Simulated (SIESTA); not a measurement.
MoPd:

```
CELL_PARAMETERS angstrom
1.38767 0.80117 4.64477
-1.38767 0.80117 4.64477
0.00000 -1.60234 4.64477
ATOMIC_POSITIONS crystal
Pd 0.50000 0.50000 0.50000
Mo 0.00000 0.00000 0.00000
```

The cell comes from a database or a generator and needn't be the stable form of this composition.

* Program: SIESTA 5.4.2
* Task: single point
* Functional: PBE
* Potentials or basis: PseudoDojo 0.4 standard (PBE files)
* Basis: DZP (energy shift 0.003 Ry; two zetas on semicore shells)
* Grid cutoff: 800 Ry
* Energy shift: 0.003 Ry
* k mesh: 11 × 11 × 11
* Occupations: fermi-dirac, width 0.05 eV
* Spin: no spin polarisation

On this cell: pressure 0.0 GPa; largest force under 0.003 eV/Å; band gap on the k mesh none (metal or under the smearing width).

The same run follows on a disturbed copy (atoms moved at random, drawn with an rms of 0.05 Å):

```
CELL_PARAMETERS angstrom
1.38767 0.80117 4.64477
-1.38767 0.80117 4.64477
0.00000 -1.60234 4.64477
ATOMIC_POSITIONS crystal
Pd 0.47339 0.51925 0.50220
Mo 0.98052 0.03399 0.98878
```

Q: What does the disturbed cell give?

A: The energy (extrapolated to zero smearing) moves by +3.7 meV/atom; pressure 0.2 GPa; largest force 0.321 eV/Å; band gap on the k mesh none (metal or under the smearing width).

Forces in eV/Å, atoms in the order of the input:
```
Pd  -0.016  0.060  0.314
Mo   0.015 -0.061 -0.315
```

Stress tensor (GPa, compression positive):
```
 0.11  0.03 -0.04
 0.03  0.30  0.18
-0.04  0.18  0.32
```

Caveats: the basis of atomic orbitals isn't converged, which shifts pressures, moduli and gaps.

Cost: of two timed runs behind this (PBE single point; inputs of 2 atoms), the shorter took 11 min of wall time and the longer 12 min, on one thread of AMD EPYC 7R43 (Zen 3). Launch command: `siesta < MoPd.fdf > MoPd.out 2>&1`. The hosts were shared with other jobs, which can slow a run.
